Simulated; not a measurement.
# The first electron to leave Np⁷⁺

Aim: remove one electron from each of the outer sub-shells of Np⁷⁺ ([Rn]) in turn, let the ion relax, and find the cheapest removal. The parent's configuration is the lowest that an earlier search found at this level.

Program: a radial shooting solver on a logarithmic mesh, Libxc functionals. Level of theory: Dirac Kohn-Sham, BLYP, spin-unpolarised, spherical densities, finite nucleus. These are calculated values, not measurements, unless marked.

7 further runs of the same task are left out: 1 that didn't finish, 6 set aside as unsound or not needed.

## Step 1: Starting point

* element: neptunium (Z = 93)
* charge: +7
* electrons: 86
* configuration: [Rn]
* nuclear rms radius: 5.7436 fm

In the logs a row gives level, spin channel, occupation and eigenvalue; Etot, Ekin, Encl (electron-nucleus), Eh (Hartree) and Exc are energies, all in hartree; err is the last residual, it the number of iterations.

A shell typed twice in an input gives the lower j, then the higher j.

## Step 2: The parent, Np⁷⁺

From an earlier run at this level the parent has E = -28851.499867 hartree and these outer levels (eV):

| level | occupation | energy (eV) |
| --- | --- | --- |
| 5s1/2 | 2 | -420.38 |
| 5p1/2 | 2 | -357.07 |
| 5p3/2 | 4 | -297.40 |
| 5d3/2 | 4 | -203.38 |
| 5d5/2 | 6 | -194.23 |
| 6s1/2 | 2 | -133.56 |
| 6p1/2 | 2 | -112.60 |
| 6p3/2 | 4 | -99.322 |

## Step 3: Remove 6p3/2: [Hg] 6p(1/2: 2, 3/2: 3)

Input:

```text
Z 93
configuration [Hg] 6p2 6p3
relativity Dirac
functional b88,lyp
spin unpolarised
j_filling energy
nucleus finite rms 5.7436 fm
c 137.035999084
```

Standard output:

```text
1s1/2   1   2.0000       -4367.96341022
2s1/2   1   2.0000        -822.67135111
2p1/2   1   2.0000        -794.61706400
2p3/2   1   4.0000        -646.17640881
3s1/2   1   2.0000        -211.63561381
3p1/2   1   2.0000        -198.67174663
3p3/2   1   4.0000        -164.37422565
3d3/2   1   4.0000        -143.58259079
3d5/2   1   6.0000        -136.66373874
4s1/2   1   2.0000         -57.43023548
4p1/2   1   2.0000         -51.53180620
4p3/2   1   4.0000         -42.53205122
4d3/2   1   4.0000         -33.07165003
4d5/2   1   6.0000         -31.42076221
4f5/2   1   6.0000         -18.98754906
4f7/2   1   8.0000         -18.55259536
5s1/2   1   2.0000         -16.05843219
5p1/2   1   2.0000         -13.73047814
5p3/2   1   4.0000         -11.53349582
5d3/2   1   4.0000          -8.07305602
5d5/2   1   6.0000          -7.73499499
6s1/2   1   2.0000          -5.45532997
6p1/2   1   2.0000          -4.67073620
6p3/2   1   3.0000          -4.16114722
Etot -28847.595321766363
Ekin 35489.03798428466
Encl -74231.6786350474
Eh 10380.193844470581
Exc -485.1485154742055
err 1.103179800636959e-08
it 14
```

E − E(parent) = 106.25 eV.

## Step 4: Remove 6p1/2: [Hg] 6p(1/2: 1, 3/2: 4)

Settings, as their differences from step 3:

```diff
@@ -1,3 +1,3 @@
 Z 93
-configuration [Hg] 6p2 6p3
+configuration [Hg] 6p1 6p4
 relativity Dirac
```

Standard output:

```text
1s1/2   1   2.0000       -4368.02265021
2s1/2   1   2.0000        -822.72273411
2p1/2   1   2.0000        -794.66902642
2p3/2   1   4.0000        -646.22742664
3s1/2   1   2.0000        -211.68512759
3p1/2   1   2.0000        -198.72138002
3p3/2   1   4.0000        -164.42355691
3d3/2   1   4.0000        -143.63192781
3d5/2   1   6.0000        -136.71301376
4s1/2   1   2.0000         -57.47851448
4p1/2   1   2.0000         -51.58007191
4p3/2   1   4.0000         -42.58003993
4d3/2   1   4.0000         -33.11955773
4d5/2   1   6.0000         -31.46858362
4f5/2   1   6.0000         -19.03535827
4f7/2   1   8.0000         -18.60036577
5s1/2   1   2.0000         -16.10377394
5p1/2   1   2.0000         -13.77548251
5p3/2   1   4.0000         -11.57741955
5d3/2   1   4.0000          -8.11514022
5d5/2   1   6.0000          -7.77651235
6s1/2   1   2.0000          -5.48304446
6p1/2   1   1.0000          -4.69599824
6p3/2   1   4.0000          -4.18308008
Etot -28847.08406467296
Ekin 35487.08964817689
Encl -74225.37249180167
Eh 10376.27404661645
Exc -485.0752676646286
err 1.125699232408415e-08
it 14
```

E − E(parent) = 120.16 eV.

## Step 5: Remove 6s1/2: [Xe] 4f14 5d10 6s1 6p6

Settings, as their differences from step 4:

```diff
@@ -1,3 +1,3 @@
 Z 93
-configuration [Hg] 6p1 6p4
+configuration [Xe] 4f14 5d10 6s1 6p6
 relativity Dirac
```

Standard output:

```text
1s1/2   1   2.0000       -4368.05358443
2s1/2   1   2.0000        -822.75627081
2p1/2   1   2.0000        -794.70162577
2p3/2   1   4.0000        -646.26071716
3s1/2   1   2.0000        -211.72058556
3p1/2   1   2.0000        -198.75666039
3p3/2   1   4.0000        -164.45903461
3d3/2   1   4.0000        -143.66736911
3d5/2   1   6.0000        -136.74852886
4s1/2   1   2.0000         -57.51432510
4p1/2   1   2.0000         -51.61584909
4p3/2   1   4.0000         -42.61569698
4d3/2   1   4.0000         -33.15523465
4d5/2   1   6.0000         -31.50422285
4f5/2   1   6.0000         -19.07110825
4f7/2   1   8.0000         -18.63609722
5s1/2   1   2.0000         -16.13747351
5p1/2   1   2.0000         -13.80882345
5p3/2   1   4.0000         -11.60962387
5d3/2   1   4.0000          -8.14567449
5d5/2   1   6.0000          -7.80652174
6s1/2   1   1.0000          -5.50164009
6p1/2   1   2.0000          -4.71276100
6p3/2   1   4.0000          -4.19741845
Etot -28846.29610023288
Ekin 35485.93098283653
Encl -74220.68032755001
Eh 10373.472816831254
Exc -485.01957235065237
err 1.1500131994352396e-08
it 14
```

E − E(parent) = 141.60 eV.

## Step 6: Remove 5d5/2: [Xe] 4f14 5d(3/2: 4, 5/2: 5) 6s2 6p6

Settings, as their differences from step 5:

```diff
@@ -1,3 +1,3 @@
 Z 93
-configuration [Xe] 4f14 5d10 6s1 6p6
+configuration [Xe] 4f14 5d4 5d5 6s2 6p6
 relativity Dirac
```

Standard output:

```text
1s1/2   1   2.0000       -4368.32943046
2s1/2   1   2.0000        -823.05763319
2p1/2   1   2.0000        -795.00104371
2p3/2   1   4.0000        -646.56262008
3s1/2   1   2.0000        -212.00810329
3p1/2   1   2.0000        -199.04527977
3p3/2   1   4.0000        -164.74542531
3d3/2   1   4.0000        -143.95865061
3d5/2   1   6.0000        -137.03889718
4s1/2   1   2.0000         -57.78433741
4p1/2   1   2.0000         -51.88611549
4p3/2   1   4.0000         -42.88258822
4d3/2   1   4.0000         -33.42295679
4d5/2   1   6.0000         -31.77088337
4f5/2   1   6.0000         -19.33796334
4f7/2   1   8.0000         -18.90238875
5s1/2   1   2.0000         -16.35939430
5p1/2   1   2.0000         -14.02460946
5p3/2   1   4.0000         -11.80582451
5d3/2   1   4.0000          -8.32272807
5d5/2   1   5.0000          -7.97734126
6s1/2   1   2.0000          -5.57855451
6p1/2   1   2.0000          -4.77835381
6p3/2   1   4.0000          -4.24918358
Etot -28843.94428704695
Ekin 35486.367859863414
Encl -74198.58260092499
Eh 10352.856853011908
Exc -484.58639899728416
err 1.1386122851181635e-08
it 14
```

E − E(parent) = 205.60 eV.

## Step 7: All runs together

| case | final configuration | Δ-SCF (eV) | −ε of the level emptied (eV) |
| --- | --- | --- | --- |
| remove 6p3/2 | [Hg] 6p(1/2: 2, 3/2: 3) | 106.25 | 99.322 |
| remove 6p1/2 | [Hg] 6p(1/2: 1, 3/2: 4) | 120.16 | 112.60 |
| remove 6s1/2 | [Xe] 4f14 5d10 6s1 6p6 | 141.60 | 133.56 |
| remove 5d5/2 | [Xe] 4f14 5d(3/2: 4, 5/2: 5) 6s2 6p6 | 205.60 | 194.23 |

**Reading.** Removal from 6p3/2 costs least (106.25 eV), ahead of 6p1/2 (120.16 eV). 6p3/2 is also the highest occupied level of the parent. NIST lists 107 eV (theoretical); its ground configuration differs from the one found lowest here for the parent and the ion. Spin polarisation and multiplet splitting are left out, so open shells lie too high by an amount that depends on their filling.

Cost: 5 timed runs behind this took 0.22 to 0.24 s of wall time each (median 0.23 s), on one thread (processor not recorded).
